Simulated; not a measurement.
**SrAg5: single points about a listed cell**

How do energy, forces, pressure and gap of SrAg5 change under moves of single atoms, further strains and shifts, other functionals? Each case is one self-consistent run.

Method: DFT PBEsol, scalar-relativistic, plane waves, PAW.

## (1) The system as given

Symmetry: P6/mmm, No. 191, hexagonal system. Conventional cell: a = 5.675 Å, b = 5.675 Å, c = 4.619 Å, α = 90.00°, β = 90.00°, γ = 120.00°. Sr (site symmetry 6/mmm) has 18 Ag at 3.28 to 3.66 Å as nearest neighbours. Around Ag (site symmetry -6m2) lie 6 Ag at 2.83 Å. Ag (site symmetry mmm) is surrounded by 8 Ag at 2.83 to 2.84 Å.

Structure file:

```cif
data_structure
_symmetry_space_group_name_H-M 'P 1'
_symmetry_Int_Tables_number 1
_cell_length_a 5.6750
_cell_length_b 5.6750
_cell_length_c 4.6190
_cell_angle_alpha 90.000
_cell_angle_beta 90.000
_cell_angle_gamma 120.000
_cell_volume 128.83
loop_
_atom_site_label
_atom_site_type_symbol
_atom_site_fract_x
_atom_site_fract_y
_atom_site_fract_z
_atom_site_occupancy
Sr1 Sr 0.00000 0.00000 0.00000 1
Ag1 Ag 0.33333 0.66667 0.00000 1
Ag2 Ag 0.66667 0.33333 0.00000 1
Ag3 Ag 0.50000 0.00000 0.50000 1
Ag4 Ag 0.50000 0.50000 0.50000 1
Ag5 Ag 0.00000 0.50000 0.50000 1
```

The structure comes from the Crystallography Open Database.

## (2) Quick check of gap, pressure and forces

Input file input.yaml:

```yaml
crystal:
  lattice:
    - [5.6749981959, 0.0, 0.0]
    - [-2.8374990979, 4.914692604, 0.0]
    - [0.0, 0.0, 4.619]
  atoms:
    - { symbol: Sr, position: [0.0, 0.0, 0.0] }
    - { symbol: Ag, position: [0.3333333333, 0.6666666667, 0.0] }
    - { symbol: Ag, position: [0.6666666667, 0.3333333333, 0.0] }
    - { symbol: Ag, position: [0.5, 0.0, 0.5] }
    - { symbol: Ag, position: [0.5, 0.5, 0.5] }
    - { symbol: Ag, position: [0.0, 0.5, 0.5] }
basis:
  ecutwfc: 420
kpoints:
  mp_grid: { grid: [6, 6, 4] }
hamiltonian:
  xc: pbesol
scf:
  occupations: { method: gaussian, width: 0.1 }
output:
  forces: true
  stress: true
  eigenvalues: true
```

What it wrote, cut to the lines that bear on the results:

```text
Warning: RAYON_NUM_THREADS=1 ignored (pool sized by the plan → 1); use --threads N
[...]
Pseudopotentials: kind: paw
Pseudopotential: Sr, paw, valence charge 10, recommended cutoff 420 eV (normal), Sr.paw
Pseudopotential: Ag, paw, valence charge 19, recommended cutoff 420 eV (normal), Ag.paw
Functional definition: PBEsol
[...]
Crystal: 6 atoms, lattice volume = 128.828 Å³
Basis set: ecut = 420 eV, 2535 PW (Γ), exchange–correlation on 80×80×64 points (8 copies of the dense FFT grid, shifted against one another)
Bands: 63, of which v1, the nominal top of the filled ones, is band 53 counted from 1 (52 counted from 0)
Symmetry: 24 space group operations
Space group: P6/mmm (ITA 191), of the structure as read, at distance tolerance 5.1e-5 Å
k-points: 21 of 144
[...]
SCF iter   1: F=—  HF=-41104.566968 eV  |F-HF|=—  |Δ(HF+E_count)|=         —  Δρ=7.94e-3  dr2=7.69e-2  ethr=1.77e-3  ⟨swp⟩=7.9  Hψ=5560  notcnv=0  defer=9
[...]
SCF iter   7: F=-41104.546672 eV  HF=-41104.546672 eV  |F-HF|=5.46e-9  |Δ(HF+E_count)|=   6.47e-8  Δρ=3.36e-6  dr2=1.61e-8  ethr=9.52e-11  ⟨swp⟩=9.9  Hψ=5595  notcnv=0
[...]
SCF converged after 7 iterations
Free energy (F): -41104.546672 eV
[...]
E sigma→0 (E₀):  -41104.543685 eV
Entropy (-TS):   -0.005974 eV (-0.996 meV/atom)
Fermi energy:    13.586218 eV
[...]
--- Forces (eV/Å), atoms counted from 1 ---
  atom   1  Sr     0.00000000    -0.00000000     0.00000000
  atom   2  Ag    -0.00000000     0.00000000     0.00000000
  atom   3  Ag     0.00000000    -0.00000000     0.00000000
  atom   4  Ag     0.00000000     0.00000000     0.00000000
  atom   5  Ag    -0.00000000     0.00000000     0.00000000
  atom   6  Ag     0.00000000    -0.00000000     0.00000000
[...]
--- Stress (GPa, compression-positive) ---
       -2.621721       0.000000       0.000000
        0.000000      -2.621721       0.000000
        0.000000       0.000000      -1.498788
  P = ⅓ Tr σ = -2.2474 GPa (-22.474 kbar)
--- Band table (eV; the first three rows and the last of 21) ---
[...]
```

Wall time 7.7 s (1 thread of an Arm CPU, shared host); peak memory 0.43 GiB.

The probe gives pressure -2.2 GPa, largest force 0.00 eV/Å, gap on this mesh none (metal). By this gap the next run takes a mesh of 9×9×8.

## (3) Reference: the cell as listed

input.yaml, as its differences from that of step 2:

```diff
@@ -15,3 +15,3 @@
 kpoints:
-  mp_grid: { grid: [6, 6, 4] }
+  mp_grid: { grid: [9, 9, 8] }
 hamiltonian:
@@ -24 +24,2 @@
   eigenvalues: true
+  populations: true
```

What it wrote, cut to the lines that bear on the results:

```text
Warning: RAYON_NUM_THREADS=1 ignored (pool sized by the plan → 1); use --threads N
[...]
[... 4 set-up lines as earlier in the session ...]
[...]
Crystal: 6 atoms, lattice volume = 128.828 Å³
Basis set: ecut = 420 eV, 2535 PW (Γ), exchange–correlation on 80×80×64 points (8 copies of the dense FFT grid, shifted against one another)
Bands: 63, of which v1, the nominal top of the filled ones, is band 53 counted from 1 (52 counted from 0)
[... 2 set-up lines as earlier in the session ...]
k-points: 60 of 648
[...]
Free energy (F): -41104.499295 eV
[...]
E sigma→0 (E₀):  -41104.491540 eV
Entropy (-TS):   -0.015511 eV (-2.585 meV/atom)
Fermi energy:    13.573319 eV
[...]
--- Forces (eV/Å), atoms counted from 1 ---
  atom   1  Sr     0.00000000    -0.00000000     0.00000000
  atom   2  Ag    -0.00000000     0.00000000     0.00000000
  atom   3  Ag     0.00000000    -0.00000000     0.00000000
  atom   4  Ag     0.00000000    -0.00000000     0.00000000
  atom   5  Ag     0.00000000     0.00000000     0.00000000
  atom   6  Ag     0.00000000    -0.00000000     0.00000000
[...]
--- Stress (GPa, compression-positive) ---
       -2.057889       0.000000       0.000000
        0.000000      -2.057889       0.000000
        0.000000       0.000000      -2.261103
  P = ⅓ Tr σ = -2.1256 GPa (-21.256 kbar)
--- Band table (eV; the first three rows and the last of 60) ---
[...]
--- Löwdin populations: 6 sites ---
  site symbol       q [e]
     0     Sr      8.8705
     1     Ag     19.0953
     2     Ag     19.0953
     3     Ag     19.0192
     4     Ag     19.0192
     5     Ag     19.0192
  spilling = 0.008395 (of n_electrons = 105.000000)
```

It took 28 s on 1 thread of an Arm CPU, shared host; peak memory 0.57 GiB.

By site:

```
atom  Löwdin electrons
 Sr1              8.87
 Ag2             19.10
 Ag3             19.10
 Ag4             19.02
 Ag5             19.02
 Ag6             19.02
```

The Löwdin counts miss 0.88 of the 105 electrons, which the atomic orbitals do not span, so they are no charges.

## (4) Functional and cell changed: r2SCAN

The change: strain xx, yy, zz, yz, xz, xy = -1.6, -1.6, -7.6, +0.0, +0.0, +0.0 %.

input.yaml, as its differences from that of step 3:

```diff
@@ -2,5 +2,5 @@
   lattice:
-    - [5.6749981959, 0.0, 0.0]
-    - [-2.8374990979, 4.914692604, 0.0]
-    - [0.0, 0.0, 4.619]
+    - [5.5813607256, 0.0, 0.0]
+    - [-2.7906803628, 4.8336001761, 0.0]
+    - [0.0, 0.0, 4.2656465]
   atoms:
@@ -13,3 +13,3 @@
 basis:
-  ecutwfc: 420
+  ecutwfc: 500
 kpoints:
@@ -17,3 +17,3 @@
 hamiltonian:
-  xc: pbesol
+  xc: r2scan
 scf:
@@ -24,2 +24 @@
   eigenvalues: true
-  populations: true
```

What it wrote, cut to the lines that bear on the results:

```text
Warning: RAYON_NUM_THREADS=1 ignored (pool sized by the plan → 1); use --threads N
[...]
[... 1 set-up line as earlier in the session ...]
Pseudopotential: Sr, paw, valence charge 10, recommended cutoff 500 eV (meta_gga), Sr.paw
Pseudopotential: Ag, paw, valence charge 19, recommended cutoff 500 eV (meta_gga), Ag.paw
Functional definition: r2SCAN
[...]
Crystal: 6 atoms, lattice volume = 115.079 Å³
Basis set: ecut = 500 eV, 2937 PW (Γ), exchange–correlation on 180×180×128 points (64 copies of the dense FFT grid, shifted against one another)
Bands: 63, of which v1, the nominal top of the filled ones, is band 53 counted from 1 (52 counted from 0)
[... 1 set-up line as earlier in the session ...]
Space group: P6/mmm (ITA 191), of the structure as read, at distance tolerance 4.9e-5 Å
k-points: 60 of 648
[...]
SCF iter   1: F=—  HF=-41575.302862 eV  |F-HF|=—  |Δ(HF+E_count)|=         —  Δρ=9.55e-3  dr2=1.72e-1  dr2_τ=1.45e-2  ethr=1.77e-3  ⟨swp⟩=7.8  Hψ=15689  notcnv=0  defer=47
[...]
SCF iter   9: F=-41575.332857 eV  HF=-41575.332857 eV  |F-HF|=1.03e-8  |Δ(HF+E_count)|=   1.67e-8  Δρ=4.96e-6  dr2=4.90e-8  dr2_τ=2.30e-9  ethr=9.52e-11  ⟨swp⟩=11.6  Hψ=18728  notcnv=0
[...]
SCF converged after 9 iterations
Free energy (F): -41575.332857 eV
[...]
E sigma→0 (E₀):  -41575.327646 eV
Entropy (-TS):   -0.010424 eV (-1.737 meV/atom)
Fermi energy:    15.959829 eV
[...]
--- Forces (eV/Å), atoms counted from 1 ---
  atom   1  Sr     0.00000000    -0.00000000     0.00000000
  atom   2  Ag    -0.00000000     0.00000000     0.00000000
  atom   3  Ag     0.00000000    -0.00000000     0.00000000
  atom   4  Ag     0.00000000    -0.00000000     0.00000000
  atom   5  Ag     0.00000000     0.00000000     0.00000000
  atom   6  Ag     0.00000000    -0.00000000     0.00000000
[...]
--- Stress (GPa, compression-positive) ---
       10.453902      -0.000000       0.000000
       -0.000000      10.453902       0.000000
        0.000000       0.000000      17.338930
  P = ⅓ Tr σ = 12.7489 GPa (127.489 kbar)
--- Band table (eV; the first three rows and the last of 60) ---
[...]
```

Wall time 49 s (1 thread of an Arm CPU, shared host); peak memory 0.86 GiB.

## (5) A distortion of lower symmetry

What differs from the listed cell: strain xx, yy, zz, yz, xz, xy = +1.3, +1.3, -4.7, +0.0, +0.0, +0.0 %; atoms moved by 0.10 Å root mean square, at most 0.14 Å.

Input file input.yaml:

```yaml
crystal:
  lattice:
    - [5.7479786727, 0.0, 0.0]
    - [-2.8739893363, 4.9778955509, 0.0]
    - [0.0, 0.0, 4.40126034]
  atoms:
    - { symbol: Sr, position: [0.0, 0.0, -0.015924242] }
    - { symbol: Ag, position: [0.3333333333, 0.6666666667, 0.0306145474] }
    - { symbol: Ag, position: [0.6666666667, 0.3333333333, 0.0306145474] }
    - { symbol: Ag, position: [0.5, 0.0, 0.4848983824] }
    - { symbol: Ag, position: [0.5, 0.5, 0.4848983824] }
    - { symbol: Ag, position: [0.0, 0.5, 0.4848983824] }
basis:
  ecutwfc: 420
kpoints:
  mp_grid: { grid: [6, 6, 8] }
hamiltonian:
  xc: pbesol
scf:
  occupations: { method: gaussian, width: 0.1 }
output:
  forces: true
  stress: true
  eigenvalues: true
```

What it wrote, cut to the lines that bear on the results:

```text
Warning: RAYON_NUM_THREADS=1 ignored (pool sized by the plan → 1); use --threads N
[...]
[... 4 set-up lines as earlier in the session ...]
[...]
Crystal: 6 atoms, lattice volume = 125.933 Å³
Basis set: ecut = 420 eV, 2487 PW (Γ), exchange–correlation on 80×80×60 points (8 copies of the dense FFT grid, shifted against one another)
Bands: 63, of which v1, the nominal top of the filled ones, is band 53 counted from 1 (52 counted from 0)
Symmetry: 12 space group operations
Space group: P6mm (ITA 183), of the structure as read, at distance tolerance 5.0e-5 Å
k-points: 35 of 288 (time reversal used)
[...]
SCF iter   1: F=—  HF=-41104.053485 eV  |F-HF|=—  |Δ(HF+E_count)|=         —  Δρ=8.04e-3  dr2=7.67e-2  ethr=1.77e-3  ⟨swp⟩=7.7  Hψ=9114  notcnv=0  defer=22
[...]
SCF iter   8: F=-41104.034086 eV  HF=-41104.034086 eV  |F-HF|=1.48e-8  |Δ(HF+E_count)|=   9.20e-8  Δρ=4.04e-6  dr2=3.07e-8  ethr=9.52e-11  ⟨swp⟩=10.6  Hψ=9854  notcnv=0
[...]
SCF converged after 8 iterations
Free energy (F): -41104.034086 eV
[...]
E sigma→0 (E₀):  -41104.024995 eV
Entropy (-TS):   -0.018181 eV (-3.030 meV/atom)
Fermi energy:    14.015956 eV
[...]
--- Forces (eV/Å), atoms counted from 1 ---
  atom   1  Sr    -0.00000000    -0.00000000    -0.05842594
  atom   2  Ag    -0.00000000     0.00000000    -2.10554791
  atom   3  Ag     0.00000000     0.00000000    -2.10554791
  atom   4  Ag     0.00000000    -0.00000000     1.42319556
  atom   5  Ag     0.00000000    -0.00000000     1.42319556
  atom   6  Ag     0.00000000    -0.00000000     1.42319556
[...]
--- Stress (GPa, compression-positive) ---
        0.799745       0.000000       0.000000
        0.000000       0.799745       0.000000
        0.000000       0.000000       5.521302
  P = ⅓ Tr σ = 2.3736 GPa (23.736 kbar)
--- Band table (eV; the first three rows and the last of 35) ---
[...]
```

Wall time 22 s (1 thread of an Arm CPU, shared host); peak memory 0.46 GiB.

Sizes of the forces (eV/Å): Sr1 0.06, Ag2 2.11, Ag3 2.11, Ag4 1.42, Ag5 1.42, Ag6 1.42.

## (6) One atom moved

What differs from the listed cell: atom 4 (Ag) moved by 0.04 Å.

Input file input.yaml:

```yaml
crystal:
  lattice:
    - [5.6749981959, 0.0, 0.0]
    - [-2.8374990979, 4.9146926041, 0.0]
    - [0.0, 0.0, 4.619]
  atoms:
    - { symbol: Sr, position: [0.0, 0.0, 0.0] }
    - { symbol: Ag, position: [0.3333333333, 0.6666666667, 0.0] }
    - { symbol: Ag, position: [0.6666666667, 0.3333333333, 0.0] }
    - { symbol: Ag, position: [0.493473002, 0.0014975504, 0.4964710976] }
    - { symbol: Ag, position: [0.5, 0.5, 0.5] }
    - { symbol: Ag, position: [0.0, 0.5, 0.5] }
basis:
  ecutwfc: 420
kpoints:
  mp_grid: { grid: [6, 6, 8] }
hamiltonian:
  xc: pbesol
scf:
  occupations: { method: gaussian, width: 0.1 }
output:
  forces: true
  stress: true
  eigenvalues: true
```

What it wrote, cut to the lines that bear on the results:

```text
Warning: RAYON_NUM_THREADS=1 ignored (pool sized by the plan → 1); use --threads N
[...]
[... 4 set-up lines as earlier in the session ...]
[...]
Crystal: 6 atoms, lattice volume = 128.828 Å³
Basis set: ecut = 420 eV, 2535 PW (Γ), exchange–correlation on 80×80×64 points (8 copies of the dense FFT grid, shifted against one another)
Bands: 63, of which v1, the nominal top of the filled ones, is band 53 counted from 1 (52 counted from 0)
Symmetry: 1 space group operations
Space group: P1 (ITA 1), of the structure as read, at distance tolerance 5.1e-5 Å
k-points: 148 of 288 (time reversal used)
[...]
SCF iter   1: F=—  HF=-41104.508219 eV  |F-HF|=—  |Δ(HF+E_count)|=         —  Δρ=7.87e-3  dr2=7.47e-2  ethr=1.77e-3  ⟨swp⟩=7.9  Hψ=39316  notcnv=0  defer=97
[...]
SCF iter   7: F=-41104.488784 eV  HF=-41104.488784 eV  |F-HF|=1.57e-8  |Δ(HF+E_count)|=   6.47e-8  Δρ=5.13e-6  dr2=4.30e-8  ethr=9.52e-11  ⟨swp⟩=10.8  Hψ=45008  notcnv=0
[...]
SCF converged after 7 iterations
Free energy (F): -41104.488784 eV
[...]
E sigma→0 (E₀):  -41104.482925 eV
Entropy (-TS):   -0.011718 eV (-1.953 meV/atom)
Fermi energy:    13.571213 eV
[...]
--- Forces (eV/Å), atoms counted from 1 ---
  atom   1  Sr    -0.00884555     0.00037863    -0.00537932
  atom   2  Ag    -0.00657183     0.00734899    -0.03802724
  atom   3  Ag    -0.00598786     0.00849340    -0.03999905
  atom   4  Ag     0.09450936    -0.05473101     0.07423208
  atom   5  Ag    -0.05104598     0.06082770     0.00458943
  atom   6  Ag    -0.02205408    -0.02232965     0.00455723
[...]
--- Stress (GPa, compression-positive) ---
       -2.246234      -0.005600      -0.001913
       -0.005600      -2.218546      -0.002536
       -0.001913      -0.002536      -1.915910
  P = ⅓ Tr σ = -2.1269 GPa (-21.269 kbar)
--- Band table (eV; the first three rows and the last of 148) ---
[...]
```

Run time: 92 s. Hardware: 1 thread of an Arm CPU, shared host; peak memory 0.92 GiB.

## (7) A distortion that keeps the symmetry

What differs from the listed cell: strain xx, yy, zz, yz, xz, xy = +1.2, +1.2, +10.2, +0.0, +0.0, +0.0 %.

Input file input.yaml:

```yaml
crystal:
  lattice:
    - [5.7451979235, 0.0, 0.0]
    - [-2.8725989617, 4.9754873516, 0.0]
    - [0.0, 0.0, 5.09184703]
  atoms:
    - { symbol: Sr, position: [0.0, 0.0, 0.0] }
    - { symbol: Ag, position: [0.3333333333, 0.6666666667, 0.0] }
    - { symbol: Ag, position: [0.6666666667, 0.3333333333, 0.0] }
    - { symbol: Ag, position: [0.5, 0.0, 0.5] }
    - { symbol: Ag, position: [0.5, 0.5, 0.5] }
    - { symbol: Ag, position: [0.0, 0.5, 0.5] }
basis:
  ecutwfc: 420
kpoints:
  mp_grid: { grid: [9, 9, 8] }
hamiltonian:
  xc: pbesol
scf:
  occupations: { method: gaussian, width: 0.1 }
output:
  forces: true
  stress: true
  eigenvalues: true
```

What it wrote, cut to the lines that bear on the results:

```text
Warning: RAYON_NUM_THREADS=1 ignored (pool sized by the plan → 1); use --threads N
[...]
[... 4 set-up lines as earlier in the session ...]
[...]
Crystal: 6 atoms, lattice volume = 145.551 Å³
Basis set: ecut = 420 eV, 2861 PW (Γ), exchange–correlation on 80×80×72 points (8 copies of the dense FFT grid, shifted against one another)
Bands: 63, of which v1, the nominal top of the filled ones, is band 53 counted from 1 (52 counted from 0)
[... 1 set-up line as earlier in the session ...]
Space group: P6/mmm (ITA 191), of the structure as read, at distance tolerance 5.3e-5 Å
k-points: 60 of 648
[...]
SCF iter   1: F=—  HF=-41103.814229 eV  |F-HF|=—  |Δ(HF+E_count)|=         —  Δρ=7.59e-3  dr2=8.14e-2  ethr=1.77e-3  ⟨swp⟩=7.5  Hψ=15830  notcnv=0  defer=24
[...]
SCF iter   8: F=-41103.793497 eV  HF=-41103.793497 eV  |F-HF|=7.03e-9  |Δ(HF+E_count)|=   5.79e-8  Δρ=2.67e-6  dr2=1.02e-8  ethr=9.52e-11  ⟨swp⟩=10.2  Hψ=15817  notcnv=0
[...]
SCF converged after 8 iterations
Free energy (F): -41103.793497 eV
[...]
E sigma→0 (E₀):  -41103.788211 eV
Entropy (-TS):   -0.010573 eV (-1.762 meV/atom)
Fermi energy:    11.549033 eV
[...]
--- Forces (eV/Å), atoms counted from 1 ---
  atom   1  Sr     0.00000000    -0.00000000     0.00000000
  atom   2  Ag    -0.00000000     0.00000000     0.00000000
  atom   3  Ag     0.00000000    -0.00000000     0.00000000
  atom   4  Ag    -0.00000000    -0.00000000     0.00000000
  atom   5  Ag     0.00000000     0.00000000     0.00000000
  atom   6  Ag     0.00000000     0.00000000     0.00000000
[...]
--- Stress (GPa, compression-positive) ---
       -6.419030      -0.000000       0.000000
        0.000000      -6.419030       0.000000
        0.000000       0.000000     -10.823850
  P = ⅓ Tr σ = -7.8873 GPa (-78.873 kbar)
--- Band table (eV; the first three rows and the last of 60) ---
[...]
```

It took 25 s on 1 thread of an Arm CPU, shared host; peak memory 0.61 GiB.

## (8) Results

```
step                                  case  energy (meV/atom)  pressure (GPa)  largest force (eV/Å)  gap on the mesh (eV)
                               listed cell                  0            -2.1                  0.00                  0.00
   4   functional and cell changed: r2SCAN                n/a            12.7                  0.00                  0.00
   5        a distortion of lower symmetry             +77.8*             2.4                  2.11                  0.00
   6                        one atom moved              +1.4*            -2.1                  0.13                  0.00
   7  a distortion that keeps the symmetry             +117.2            -7.9                  0.00                  0.00
```

Energies are counted from the listed cell, with the smearing taken to zero; a star marks another k mesh, which can shift energies by itself, so starred rows don't rank against the others. Other atoms or functionals have another zero of energy (n/a). A gap of 0.00 means none on the mesh at this level.

In words: The listed cell carries -2.1 GPa and forces up to 0.00 eV/Å at this level, so it is not this functional's equilibrium. The costliest is step 7, at 117 meV/atom. Among the distorted cells of the listed formula and level the largest force, 2.11 eV/Å, comes in step 5, shared by 2 atoms. The distorted cells of the listed formula and level show no gap on the mesh.
